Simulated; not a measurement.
# C2H9GeNSi: one molecule under many settings

How do the results and run time of C2H9GeNSi respond when the settings are drawn wide?

Computed with an electronic-structure code, Gaussian basis. Level: the settings change from run to run.

## Step 1: The geometry

The geometry comes from an earlier relaxation with PBE0-D4 in a triple-zeta def2 set; it is a stationary point, not always the lowest conformer.

SMILES `C=C[SiH2][NH][GeH3]`, 14 atoms, charge 0, spin multiplicity 1.

Atoms are counted from 1 here; the program's logs count them from 0.

Bond lengths: C1–C2 1.331 Å, C1–H6 1.087 Å, C1–H7 1.087 Å, C2–Si3 1.858 Å, C2–H8 1.089 Å, Si3–N4 1.719 Å, Si3–H9 1.494 Å, Si3–H10 1.489 Å, N4–Ge5 1.837 Å, N4–H11 1.010 Å, Ge5–H12 1.534 Å, Ge5–H13 1.539 Å, Ge5–H14 1.543 Å. Angles: C2–C1–H6 122.6°, C2–C1–H7 121.4°, H6–C1–H7 116.1°, C1–C2–Si3 122.2°, C1–C2–H8 118.3°, Si3–C2–H8 119.4°, C2–Si3–N4 111.6°, C2–Si3–H9 105.7°, C2–Si3–H10 111.6°, N4–Si3–H9 113.9°, N4–Si3–H10 105.6°, H9–Si3–H10 108.6°, Si3–N4–Ge5 128.1°, Si3–N4–H11 116.7°, Ge5–N4–H11 114.3°, N4–Ge5–H12 107.0°, N4–Ge5–H13 108.5°, N4–Ge5–H14 111.7° and more.

As a file:

```
C    -1.5502    0.0039    2.5540
C    -0.7236    0.5653    1.6749
Si    0.3103   -0.4411    0.5035
N    -0.0267   -0.0461   -1.1351
Ge    1.1652    0.1640   -2.5176
H    -2.1573    0.5875    3.2412
H    -1.6520   -1.0761    2.6256
H    -0.6634    1.6525    1.6432
H     0.0382   -1.8687    0.8494
H     1.7633   -0.1756    0.6880
H    -0.9940   -0.0875   -1.4223
H     2.5112    0.5528   -1.8930
H     0.6425    1.2741   -3.4469
H     1.3234   -1.1342   -3.3364
```

## Step 2: PBEsol/cc-pVTZ

Set apart from the defaults: atoms shaken by 0.03 Å, density fitting with cc-pVTZ-jkfit, D3(BJ) dispersion, the search for lower states set to light.

in.yaml reads:

```yaml
crystal:
  periodic: [false, false, false]
  atoms:
    - {symbol: C, position_ang: [-1.497077, -0.048309, 2.527946]}
    - {symbol: C, position_ang: [-0.761199, 0.553245, 1.688885]}
    - {symbol: Si, position_ang: [0.281399, -0.439770, 0.527783]}
    - {symbol: N, position_ang: [-0.014951, -0.042323, -1.132555]}
    - {symbol: Ge, position_ang: [1.160986, 0.150872, -2.533063]}
    - {symbol: H, position_ang: [-2.146465, 0.600458, 3.236703]}
    - {symbol: H, position_ang: [-1.609231, -1.076204, 2.609288]}
    - {symbol: H, position_ang: [-0.635641, 1.693026, 1.646616]}
    - {symbol: H, position_ang: [0.022963, -1.869558, 0.834670]}
    - {symbol: H, position_ang: [1.731031, -0.188521, 0.686382]}
    - {symbol: H, position_ang: [-1.006559, -0.074610, -1.415768]}
    - {symbol: H, position_ang: [2.498995, 0.520709, -1.858965]}
    - {symbol: H, position_ang: [0.659647, 1.330179, -3.455061]}
    - {symbol: H, position_ang: [1.255751, -1.172215, -3.302535]}
basis:
  gaussian: {orbitals: cc-pVTZ, fitting: {mean_field: cc-pVTZ-jkfit}}
hamiltonian: {xc: {name: PBEsol}, dispersion: d3bj}
scf: {lower_state_search: light}
output: {forces: true}
```

Launch:

```sh
$ dft run in.yaml --threads 2 --pin off --events-out ev --progress --plain --max-ram 32768MiB --backend cuda --devices 0, --max-vram 18GiB
```

The program printed (excerpt; [...] marks lines left out):

```text
Functional definition: PBEsol
  name "PBEsol"
  cite "Perdew et al., Phys. Rev. Lett. 100, 136406 (2008) doi:10.1103/PhysRevLett.100.136406"
  cite "Perdew, Burke & Ernzerhof, Phys. Rev. Lett. 77, 3865 (1996) doi:10.1103/PhysRevLett.77.3865"
  parent pbesol
[...]
835 factors; integrals over basis functions are off by at most 7.3e-1 eV
[...]
mean field -68020.11547089 eV, -2499.6931378648 hartree, gradient 3.9e-5 eV, S^2 0.000000; 0 other end points of the search recorded, 0 dependent functions left out
[...]
reference -68020.11552280 eV, -2499.6931397727 hartree; 37, 37 occupied and 256, 256 virtual orbitals, 835 factors
Total energy: -68020.25475563 eV, -2499.6982564848 hartree
Atom 0 at    -1.497077    -0.048309     2.527946 Å, force    -3.723889     1.866633     3.945689 eV/Å
Atom 1 at    -0.761199     0.553245     1.688885 Å, force     3.222508     3.028515    -3.146767 eV/Å
Atom 2 at     0.281399    -0.439770     0.527783 Å, force     0.216229     0.109872    -0.666799 eV/Å
Atom 3 at    -0.014951    -0.042323    -1.132555 Å, force    -0.730560     0.100931    -0.146782 eV/Å
Atom 4 at     1.160986     0.150872    -2.533063 Å, force    -0.158524     0.513266     0.186956 eV/Å
Atom 5 at    -2.146465     0.600458     3.236703 Å, force     0.789188    -1.156862    -0.684223 eV/Å
Atom 6 at    -1.609231    -1.076204     2.609288 Å, force    -0.182658    -2.257319     0.105965 eV/Å
Atom 7 at    -0.635641     1.693026     1.646616 Å, force    -0.420667    -1.329423     0.156104 eV/Å
Atom 8 at     0.022963    -1.869558     0.834670 Å, force    -0.134168    -0.396662     0.178497 eV/Å
Atom 9 at     1.731031    -0.188521     0.686382 Å, force     0.437846     0.092996     0.147643 eV/Å
Atom 10 at    -1.006559    -0.074610    -1.415768 Å, force     0.415289     0.015693     0.056830 eV/Å
Atom 11 at     2.498995     0.520709    -1.858965 Å, force     0.024981    -0.045083    -0.111524 eV/Å
Atom 12 at     0.659647     1.330179    -3.455061 Å, force     0.154895    -0.429375     0.227113 eV/Å
Atom 13 at     1.255751    -1.172215    -3.302535 Å, force     0.089529    -0.113184    -0.248703 eV/Å
Dipole moment:    -0.204875     0.070174    -0.050939 e Å
```

It took 2.9 s on 1 × H100 (card shared with other runs) with 2 threads of AMD EPYC 7R13, shared host; peak host memory 0.79 GiB.

Largest force 5.738 eV/Å, dipole 1.07 D.

## Step 3: PBE/def2-TZVPP

Set apart from the defaults: D4 dispersion.

in.yaml reads:

```yaml
crystal:
  periodic: [false, false, false]
  atoms:
    - {symbol: C, position_ang: [-1.550203, 0.003942, 2.554039]}
    - {symbol: C, position_ang: [-0.723625, 0.565285, 1.674913]}
    - {symbol: Si, position_ang: [0.310288, -0.441143, 0.503547]}
    - {symbol: N, position_ang: [-0.026709, -0.046142, -1.135078]}
    - {symbol: Ge, position_ang: [1.165197, 0.163975, -2.517558]}
    - {symbol: H, position_ang: [-2.157270, 0.587501, 3.241213]}
    - {symbol: H, position_ang: [-1.652008, -1.076068, 2.625602]}
    - {symbol: H, position_ang: [-0.663402, 1.652533, 1.643215]}
    - {symbol: H, position_ang: [0.038217, -1.868707, 0.849427]}
    - {symbol: H, position_ang: [1.763336, -0.175584, 0.687955]}
    - {symbol: H, position_ang: [-0.993975, -0.087494, -1.422331]}
    - {symbol: H, position_ang: [2.511156, 0.552774, -1.893001]}
    - {symbol: H, position_ang: [0.642550, 1.274085, -3.446862]}
    - {symbol: H, position_ang: [1.323447, -1.134157, -3.336383]}
basis:
  gaussian: {orbitals: def2-TZVPP}
hamiltonian: {xc: {name: PBE}, dispersion: d4}
output: {forces: true}
```

Same command.

The program printed (excerpt; [...] marks lines left out):

```text
Functional definition: PBE
  name "PBE"
  cite "Perdew, Burke & Ernzerhof, Phys. Rev. Lett. 77, 3865 (1996) doi:10.1103/PhysRevLett.77.3865"
  parent pbe
[...]
1692 factors; their error is unknown
[...]
mean field -68090.63253442 eV, -2502.2845921514 hartree, gradient 2.3e-5 eV, S^2 0.000000; 0 other end points of the search recorded, 0 dependent functions left out
[...]
reference -68090.63258670 eV, -2502.2845940727 hartree; 37, 37 occupied and 272, 272 virtual orbitals, 1692 factors
Total energy: -68090.95156649 eV, -2502.2963163639 hartree
Atom 0 at    -1.550203     0.003942     2.554039 Å, force    -0.225977    -0.133800     0.235692 eV/Å
Atom 1 at    -0.723625     0.565285     1.674913 Å, force     0.249290     0.107000    -0.258069 eV/Å
Atom 2 at     0.310288    -0.441143     0.503547 Å, force     0.050795    -0.053371     0.170579 eV/Å
[...]
Atom 4 at     1.165197     0.163975    -2.517558 Å, force     0.150261     0.026829    -0.191396 eV/Å
Atom 5 at    -2.157270     0.587501     3.241213 Å, force    -0.133867     0.113831     0.153322 eV/Å
Atom 6 at    -1.652008    -1.076068     2.625602 Å, force    -0.029567    -0.229627     0.022694 eV/Å
Atom 7 at    -0.663402     1.652533     1.643215 Å, force     0.024595     0.230819    -0.019775 eV/Å
Atom 8 at     0.038217    -1.868707     0.849427 Å, force    -0.024896    -0.157319     0.050854 eV/Å
Atom 9 at     1.763336    -0.175584     0.687955 Å, force     0.156891     0.028486     0.011591 eV/Å
Atom 10 at    -0.993975    -0.087494    -1.422331 Å, force    -0.321774    -0.009469    -0.109891 eV/Å
Atom 11 at     2.511156     0.552774    -1.893001 Å, force     0.127457     0.036446     0.071332 eV/Å
Atom 12 at     0.642550     1.274085    -3.446862 Å, force    -0.053935     0.115024    -0.096499 eV/Å
Atom 13 at     1.323447    -1.134157    -3.336383 Å, force     0.022644    -0.138885    -0.092613 eV/Å
Dipole moment:    -0.199094     0.084438    -0.064242 e Å
```

It took 4.8 s on 1 × H100 (card shared with other runs) with 2 threads of AMD EPYC 7R13, shared host; peak host memory 0.84 GiB.

Largest force 0.374 eV/Å, dipole 1.08 D.

## Step 4: revPBE/cc-pVTZ-DK

Options: multiplicity 3, high accuracy.

Edit in.yaml of step 3 so:

```diff
@@ -18,4 +18,5 @@
 basis:
-  gaussian: {orbitals: def2-TZVPP}
-hamiltonian: {xc: {name: PBE}, dispersion: d4}
-output: {forces: true}
+  gaussian: {orbitals: cc-pVTZ-DK}
+magnetization: {spin_polarized: true, initial_magnetization: 2}
+hamiltonian: {xc: {name: revPBE}}
+accuracy: high
```

The command is unchanged.

The program printed (excerpt; [...] marks lines left out):

```text
Functional definition: revPBE
  name "revPBE"
  cite "Zhang & Yang, Phys. Rev. Lett. 80, 890 (1998) doi:10.1103/PhysRevLett.80.890"
  cite "Perdew, Burke & Ernzerhof, Phys. Rev. Lett. 77, 3865 (1996) doi:10.1103/PhysRevLett.77.3865"
[...]
5202 factors; integrals over basis functions are off by at most 3.0e-8 eV
[...]
mean field -68709.43703744 eV, -2525.0252381969 hartree, gradient 2.8e-8 eV, S^2 2.006490; 6 other end points of the search recorded, 0 dependent functions left out
reference -68709.43704372 eV, -2525.0252384275 hartree; 38, 36 occupied and 255, 257 virtual orbitals, 5202 factors
Total energy: -68709.43704372 eV, -2525.0252384275 hartree
Relativity: scalar
```

It took 19 s on 1 × H100 (card shared with other runs) with 2 threads of AMD EPYC 7R13, shared host; peak host memory 1.4 GiB.

⟨S²⟩ 2.006.

## Step 5: PBEsol/def2-SVP

Options: D3(BJ) with three-body dispersion.

Edit in.yaml of step 4 so:

```diff
@@ -18,5 +18,4 @@
 basis:
-  gaussian: {orbitals: cc-pVTZ-DK}
-magnetization: {spin_polarized: true, initial_magnetization: 2}
-hamiltonian: {xc: {name: revPBE}}
-accuracy: high
+  gaussian: {orbitals: def2-SVP}
+hamiltonian: {xc: {name: PBEsol}, dispersion: d3bjatm}
+output: {forces: true}
```

Launch:

```sh
$ dft run in.yaml --threads 2 --pin off --events-out ev --progress --plain --max-ram 32768MiB --backend cpu
```

The program printed (excerpt; [...] marks lines left out):

```text
Functional definition: PBEsol
  name "PBEsol"
  cite "Perdew et al., Phys. Rev. Lett. 100, 136406 (2008) doi:10.1103/PhysRevLett.100.136406"
  cite "Perdew, Burke & Ernzerhof, Phys. Rev. Lett. 77, 3865 (1996) doi:10.1103/PhysRevLett.77.3865"
  parent pbesol
[...]
1557 factors; their error is unknown
[...]
mean field -68005.35622451 eV, -2499.1507455648 hartree, gradient 3.1e-5 eV, S^2 0.000000; 0 other end points of the search recorded, 0 dependent functions left out
[...]
reference -68005.35626987 eV, -2499.1507472315 hartree; 37, 37 occupied and 100, 100 virtual orbitals, 1557 factors
Total energy: -68005.49511237 eV, -2499.1558495993 hartree
Atom 0 at    -1.550203     0.003942     2.554039 Å, force    -0.178209    -0.092263     0.186870 eV/Å
Atom 1 at    -0.723625     0.565285     1.674913 Å, force     0.406374    -0.108214    -0.442960 eV/Å
[...]
Atom 4 at     1.165197     0.163975    -2.517558 Å, force    -0.062544    -0.036416     0.019287 eV/Å
Atom 5 at    -2.157270     0.587501     3.241213 Å, force    -0.392402     0.376202     0.448459 eV/Å
Atom 6 at    -1.652008    -1.076068     2.625602 Å, force    -0.072801    -0.719092     0.049584 eV/Å
Atom 7 at    -0.663402     1.652533     1.643215 Å, force     0.059146     0.680172    -0.047499 eV/Å
Atom 8 at     0.038217    -1.868707     0.849427 Å, force    -0.070427    -0.378529     0.122349 eV/Å
Atom 9 at     1.763336    -0.175584     0.687955 Å, force     0.376988     0.069028     0.043460 eV/Å
Atom 10 at    -0.993975    -0.087494    -1.422331 Å, force    -0.740162    -0.023211    -0.232236 eV/Å
Atom 11 at     2.511156     0.552774    -1.893001 Å, force     0.156703     0.049587     0.091618 eV/Å
Atom 12 at     0.642550     1.274085    -3.446862 Å, force    -0.057491     0.142293    -0.114336 eV/Å
Atom 13 at     1.323447    -1.134157    -3.336383 Å, force     0.038973    -0.157141    -0.121912 eV/Å
Dipole moment:    -0.207994     0.084524    -0.068037 e Å
```

It took 2.4 s on 2 threads of AMD EPYC 7R13, shared host.

Largest force 0.776 eV/Å, dipole 1.13 D.

## Step 6: PBE/pcseg-2

Set apart from the defaults: atoms shaken by 0.03 Å, D3(BJ) with three-body dispersion.

in.yaml reads:

```yaml
crystal:
  periodic: [false, false, false]
  atoms:
    - {symbol: C, position_ang: [-1.562978, -0.050834, 2.541917]}
    - {symbol: C, position_ang: [-0.689466, 0.547073, 1.643170]}
    - {symbol: Si, position_ang: [0.294233, -0.445655, 0.475774]}
    - {symbol: N, position_ang: [0.019933, -0.032691, -1.127709]}
    - {symbol: Ge, position_ang: [1.137808, 0.201866, -2.488103]}
    - {symbol: H, position_ang: [-2.191495, 0.592079, 3.275898]}
    - {symbol: H, position_ang: [-1.651316, -1.025453, 2.594497]}
    - {symbol: H, position_ang: [-0.674588, 1.636811, 1.664489]}
    - {symbol: H, position_ang: [0.021237, -1.848781, 0.864057]}
    - {symbol: H, position_ang: [1.739109, -0.165587, 0.668387]}
    - {symbol: H, position_ang: [-0.999156, -0.022331, -1.440609]}
    - {symbol: H, position_ang: [2.526380, 0.549385, -1.938412]}
    - {symbol: H, position_ang: [0.630506, 1.225598, -3.441626]}
    - {symbol: H, position_ang: [1.308250, -1.104912, -3.330384]}
basis:
  gaussian: {orbitals: pcseg-2}
hamiltonian: {xc: {name: PBE}, dispersion: d3bjatm}
output: {forces: true}
```

Launch:

```sh
$ dft run in.yaml --threads 2 --pin off --events-out ev --progress --plain --max-ram 32768MiB --backend cuda --devices 0, --max-vram 18GiB
```

The program printed (excerpt; [...] marks lines left out):

```text
Functional definition: PBE
  name "PBE"
  cite "Perdew, Burke & Ernzerhof, Phys. Rev. Lett. 77, 3865 (1996) doi:10.1103/PhysRevLett.77.3865"
  parent pbe
[...]
1570 factors; their error is unknown
[...]
mean field -68091.49878942 eV, -2502.3164264356 hartree, gradient 5.0e-5 eV, S^2 0.000000; 0 other end points of the search recorded, 0 dependent functions left out
[...]
reference -68091.49885814 eV, -2502.3164289611 hartree; 37, 37 occupied and 256, 256 virtual orbitals, 1570 factors
Total energy: -68091.82073866 eV, -2502.3282578518 hartree
Atom 0 at    -1.562978    -0.050834     2.541917 Å, force     0.951246     6.979803    -0.517323 eV/Å
Atom 1 at    -0.689466     0.547073     1.643170 Å, force    -2.152474    -0.500242     2.003847 eV/Å
Atom 2 at     0.294233    -0.445655     0.475774 Å, force     0.829814    -0.284155     0.987985 eV/Å
[...]
Atom 4 at     1.137808     0.201866    -2.488103 Å, force     1.677872    -0.856204    -1.137223 eV/Å
Atom 5 at    -2.191495     0.592079     3.275898 Å, force     0.982043    -1.062008    -1.156369 eV/Å
Atom 6 at    -1.651316    -1.025453     2.594497 Å, force    -0.554093    -5.125037     0.320521 eV/Å
Atom 7 at    -0.674588     1.636811     1.664489 Å, force     0.161464     0.161331    -0.121480 eV/Å
Atom 8 at     0.021237    -1.848781     0.864057 Å, force    -0.081227    -0.397053    -0.040240 eV/Å
Atom 9 at     1.739109    -0.165587     0.668387 Å, force     0.292928    -0.051289     0.053010 eV/Å
Atom 10 at    -0.999156    -0.022331    -1.440609 Å, force     1.589739    -0.033888     0.555180 eV/Å
Atom 11 at     2.526380     0.549385    -1.938412 Å, force     0.091798     0.133237     0.129949 eV/Å
Atom 12 at     0.630506     1.225598    -3.441626 Å, force    -0.418967     0.842676    -0.540769 eV/Å
Atom 13 at     1.308250    -1.104912    -3.330384 Å, force    -0.038765     0.034415     0.086090 eV/Å
Dipole moment:    -0.278400     0.109924    -0.038991 e Å
```

Wall time 6 s (1 × H100 (card shared with other runs) with 2 threads of AMD EPYC 7R13, shared host); peak host memory 0.83 GiB.

Largest force 7.063 eV/Å, dipole 1.45 D.

(Part 1 of 2 ends here.)
